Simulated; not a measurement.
# HfC: stress in a strained cell

Aim: deform HfC (zz strain of +2 %) and compute stress, forces and field gradients with LAPW, PAW and all-electron datasets made for the crystal.

Program: an electronic-structure code. Level of theory: DFT PBEsol, scalar-relativistic. These are calculated values, not measurements.

### Step 1. Starting point

It takes space group Fm-3m (No. 225, cubic). Conventional cell: a = 4.650 Å, b = 4.650 Å, c = 4.650 Å, α = 90.00°, β = 90.00°, γ = 90.00°. Hf (site symmetry m-3m) has 6 C at 2.33 Å as nearest neighbours. C (site symmetry m-3m) has 6 Hf at 2.33 Å as nearest neighbours.

Coordinates:

```cif
data_structure
_symmetry_space_group_name_H-M 'Fm-3m'
_symmetry_Int_Tables_number 225
_cell_length_a 4.6500
_cell_length_b 4.6500
_cell_length_c 4.6500
_cell_angle_alpha 90.000
_cell_angle_beta 90.000
_cell_angle_gamma 90.000
_cell_volume 100.54
loop_
_atom_site_label
_atom_site_type_symbol
_atom_site_symmetry_multiplicity
_atom_site_Wyckoff_symbol
_atom_site_fract_x
_atom_site_fract_y
_atom_site_fract_z
_atom_site_occupancy
Hf1 Hf 4 b 0.50000 0.00000 0.00000 1
C1 C 4 a 0.00000 0.00000 0.00000 1
```

The file gives the conventional cell by its symmetry; the runs use the cell typed in the input.

Atoms are numbered in the order of the input: Hf1, C2.

### Step 2. The deformed structure

Space group Fm-3m before, I4/mmm after.

### Step 3. LAPW, all electrons

Contents of input.yaml:

```yaml
crystal:
  lattice:
    - [0.0, 2.325, 2.3715]
    - [2.325, 0.0, 2.3715]
    - [2.325, 2.325, 0.0]
  atoms:
    - { symbol: Hf, position: [0.5, 0.5, 0.5] }
    - { symbol: C, position: [0.0, 0.0, 0.0] }
kpoints:
  mp_grid: { grid: [15, 15, 15] }
  band_path:
    path:
      - [0.0, 0.0, 0.0]
      - [0.0, 0.5, 0.5]
      - [0.25, 0.75, 0.5]
      - [0.0, 0.5, 0.0]
      - [0.0, 0.0, 0.0]
      - [0.5, 0.5, 0.0]
      - [0.3701460977, 0.6298539023, 0.0]
      - [-0.3701460977, 0.3701460977, 0.0]
      - [0.0, 0.0, 0.0]
    npoints: 5
scf:
  occupations: { method: fermi_dirac, width: 0.05 }
hamiltonian:
  xc: pbesol
  pseudopotentials: { kind: all_electron, lapw: { basis_error: 0.001 } }
output:
  forces: true
  stress: true
  eigenvalues: true
```

The run is started by

```
> dft run input.yaml --threads 1 --pin off --max-ram 3072MiB --backend cpu --events-out ev --progress --plain --runs-dir out
```

Log (excerpt; [...] marks lines left out):

```text
LAPW: plane waves up to 8.910 Å⁻¹, error target 1.0e-3 eV per atom; small_component_spin mean_spin; C in spheres of 0.956 Å, 6 of its electrons in bands, Dirac shells []; Hf in spheres of 1.369 Å, 42 of its electrons in bands, Dirac shells []
[...]
Pseudopotentials: kind: all_electron
Pseudopotential: Hf, LAPW, valence charge 42, Koelling and Harmon's equation, gaussian nucleus
Pseudopotential: C, LAPW, valence charge 6, Koelling and Harmon's equation, gaussian nucleus
Functional definition: PBEsol
[...]
Crystal: 2 atoms, lattice volume = 25.639 Å³
Basis set: ecut = 302.43920722620584 eV, 315 PW (Γ), exchange–correlation at level 2
Bands: 29, of which v1, the nominal top of the filled ones, is band 24 counted from 1 (23 counted from 0)
Symmetry: 16 space group operations
Space group: I4/mmm (ITA 139), of the structure as read, at distance tolerance 2.9e-5 Å
k-points: 288 of 3375
[...]
SCF iter   1: F=—  HF=-411163.378220 eV  |F-HF|=—  |Δ(HF+E_count)|=         —  Δρ=1.24e-1  dr2=5.63e0  ethr=1.17e-2  ⟨swp⟩=2.0  Hψ=49854  notcnv=0
[...]
the basis was enlarged: its passes take 266.9 KiB over the memory plan, 1 of 1 planned eigensolver slots
[...]
SCF iter  10: F=-411161.490671 eV  HF=-411161.490671 eV  |F-HF|=3.21e-8  |Δ(HF+E_count)|=   1.22e-7  Δρ=1.20e-5  dr2=4.07e-8  ethr=1.34e-9  ⟨swp⟩=2.5  Hψ=25349  notcnv=0
[...]
NSCF: frozen V_eff on 41 k-points
SCF converged after 10 iterations
Free energy (F): -411161.490671 eV
[...]
E sigma→0 (E₀):  -411161.489224 eV
Entropy (-TS):   -0.002893 eV (-1.447 meV/atom)
Fermi energy:    19.875727 eV
[...]
--- Forces (eV/Å), atoms counted from 1 ---
  atom   1  Hf     0.00000000     0.00000000    -0.00000000
  atom   2  C     -0.00000000     0.00000000     0.00000000
[...]
--- Stress (GPa, compression-positive) ---
       -8.366060       0.000000       0.000000
        0.000000      -8.366060       0.000000
        0.000000       0.000000     -14.945798
  P = ⅓ Tr σ = -10.5593 GPa (-105.593 kbar)
--- Band table (eV; the first three rows and the last of 288) ---
[...]
```

Wall time 78 s (1 thread of Arm Neoverse V1, shared host); peak memory 0.84 GiB.

In short: pressure -10.56 GPa; no gap.

### Step 4. PAW with frozen cores

Contents of input.yaml:

```yaml
crystal:
  lattice:
    - [0.0, 2.325, 2.3715]
    - [2.325, 0.0, 2.3715]
    - [2.325, 2.325, 0.0]
  atoms:
    - { symbol: Hf, position: [0.5, 0.5, 0.5] }
    - { symbol: C, position: [0.0, 0.0, 0.0] }
kpoints:
  mp_grid: { grid: [15, 15, 15] }
scf:
  occupations: { method: fermi_dirac, width: 0.05 }
hamiltonian:
  xc: pbesol
  pseudopotentials: { kind: paw }
output:
  forces: true
  stress: true
  eigenvalues: true
  efg: { contact_densities: true }
```

The run is started by

```
> dft run input.yaml --threads 1 --pin off --max-ram 3072MiB --backend cpu --events-out ev --progress --plain --runs-dir out
```

Log (excerpt; [...] marks lines left out):

```text
Hf: output.efg is read without spin–orbit coupling, which moves field gradients at and beside such atoms by some per cent and up to a factor of two; PAW files take it under magnetization.noncollinear and magnetization.spin_orbit
[...]
Pseudopotentials: kind: paw
Pseudopotential: Hf, paw, valence charge 26, recommended cutoff 420 eV (normal)
Pseudopotential: C, paw, valence charge 4, recommended cutoff 420 eV (normal)
[... 1 set-up line as earlier in the session ...]
[...]
Crystal: 2 atoms, lattice volume = 25.639 Å³
Basis set: ecut = 420 eV, 531 PW (Γ), exchange–correlation on 48×48×48 points (8 copies of the dense FFT grid, shifted against one another)
Bands: 19, of which v1, the nominal top of the filled ones, is band 15 counted from 1 (14 counted from 0)
[... 2 set-up lines as earlier in the session ...]
k-points: 288 of 3375
[...]
  atom   1  Hf     0.00000000     0.00000000     0.00000000
  atom   2  C     -0.00000000     0.00000000     0.00000000
[...]
--- Stress (GPa, compression-positive) ---
       -8.405575       0.000000       0.000000
        0.000000      -8.405575       0.000000
        0.000000       0.000000     -15.003053
  P = ⅓ Tr σ = -10.6047 GPa (-106.047 kbar)
--- PAW observables at the nuclei: V_zz in 10²¹ V/m², potentials from the cell's mean, atoms counted from 1 ---
  atom   1  Hf V_zz =    +7.299625   η = 0.0000   by run symmetry: allowed
            electrostatic potential = -14184.094442 V   contact ρ = 7519030.246336 e/Å³
  atom   2  C  V_zz =    +0.260799   η = 0.0000   by run symmetry: allowed
            electrostatic potential = -426.637824 V   contact ρ = 862.009992 e/Å³
--- Band table (eV; the first three rows and the last of 288) ---
  k-point 0: bands = ["-41.6006", "-10.0797", "-10.0550", "-10.0550", "7.3411", "8.4218", "8.4258", "8.4357", "8.4357", "8.5062", "8.5086", "8.5086", "20.5417", "20.6348", "20.6348", "20.7238", "20.9310", "20.9310", "22.6596"]
[...]
```

Run time: 11 s. Hardware: 1 thread of Arm Neoverse V1, shared host; peak memory 0.46 GiB.

Result: pressure -10.60 GPa; no gap; Vzz Hf1 7.30 (η = 0.00), C2 0.26 (η = 0.00) (10²¹ V/m²).

### Step 5. Datasets made for this crystal

input.yaml, as its differences from that of step 4:

```diff
@@ -14,3 +14,3 @@
   xc: pbesol
-  pseudopotentials: { kind: paw }
+  pseudopotentials: { kind: all_electron, datasets: crystal }
 output:
```

The run is started by

```
> dft run input.yaml --threads 1 --pin off --max-ram 3072MiB --backend cpu --events-out ev --progress --plain --runs-dir out
```

Log (excerpt; [...] marks lines left out):

```text
[...]
Hf: output.efg is read without spin–orbit coupling, which moves field gradients at and beside such atoms by some per cent and up to a factor of two; PAW files take it under magnetization.noncollinear and magnetization.spin_orbit
[...]
[... 1 set-up line as earlier in the session ...]
Pseudopotential: Hf, paw, valence charge 26, recommended cutoff 400 eV (normal), Koelling and Harmon's equation, gaussian nucleus
Pseudopotential: C, paw, valence charge 4, recommended cutoff 400 eV (normal), Koelling and Harmon's equation, gaussian nucleus
[... 1 set-up line as earlier in the session ...]
[...]
Crystal: 2 atoms, lattice volume = 25.639 Å³
Basis set: ecut = 400 eV, 475 PW (Γ), exchange–correlation on 48×48×48 points (8 copies of the dense FFT grid, shifted against one another)
Bands: 19, of which v1, the nominal top of the filled ones, is band 15 counted from 1 (14 counted from 0)
[... 1 set-up line as earlier in the session ...]
[...]
  atom   1  Hf     0.00000000     0.00000000     0.00000000
  atom   2  C     -0.00000000     0.00000000     0.00000000
[...]
--- Stress (GPa, compression-positive) ---
       -8.369349       0.000000       0.000000
        0.000000      -8.369349       0.000000
        0.000000       0.000000     -14.947183
  P = ⅓ Tr σ = -10.5620 GPa (-105.620 kbar)
--- PAW observables at the nuclei: V_zz in 10²¹ V/m², potentials from the cell's mean, atoms counted from 1 ---
  atom   1  Hf V_zz =    +7.308476   η = 0.0000   by run symmetry: allowed
            electrostatic potential = -14181.394536 V   contact ρ = 7515517.219853 e/Å³
  atom   2  C  V_zz =    +0.261951   η = 0.0000   by run symmetry: allowed
            electrostatic potential = -425.893227 V   contact ρ = 862.157320 e/Å³
--- Band table (eV; the first three rows and the last of 288) ---
  k-point 0: bands = ["-41.2544", "-9.7307", "-9.7070", "-9.7070", "7.6875", "8.7619", "8.7659", "8.7750", "8.7750", "8.8459", "8.8482", "8.8482", "20.8929", "20.9861", "20.9861", "21.0696", "21.2772"]
[...]
```

It took 40 s on 1 thread of Arm Neoverse V1, shared host; peak memory 0.87 GiB.

Result: pressure -10.56 GPa; no gap; Vzz Hf1 7.31 (η = 0.00), C2 0.26 (η = 0.00) (10²¹ V/m²).

### Step 6. Side by side

Stress (GPa, compression positive):

```tsv
method	xx	yy	zz	yz	xz	xy
LAPW	-8.37	-8.37	-14.95	0.00	0.00	0.00
PAW	-8.41	-8.41	-15.00	0.00	0.00	0.00
crystal datasets	-8.37	-8.37	-14.95	0.00	0.00	0.00
```

```
          method  pressure (GPa)  Vzz Hf1 (10²¹ V/m²)  Vzz C2 (10²¹ V/m²)  SCF cycles, all passes
            LAPW          -10.56                    –                   –                      10
             PAW          -10.60                 7.30                0.26                       7
crystal datasets          -10.56                 7.31                0.26                       9
```

### Step 7. What came out

| quantity | value |
| --- | --- |
| pressure | LAPW -10.56, PAW -10.60, crystal datasets -10.56 GPa |
| largest shear or deviatoric stress (LAPW) | 4.39 GPa |

In words: The largest part of the stress beyond the pressure is 4.39 GPa in size, in the zz component; the atoms are carried along and not relaxed. No run of the undeformed cell stands beside it, so the pressure holds what the given cell had before the change. PAW: stress within 0.06 GPa of LAPW. Crystal datasets: stress within 0.01 GPa of LAPW. Spin-orbit coupling is left out, though the cell holds Hf; in elements this heavy it can shift bands and gaps by tenths of an eV.
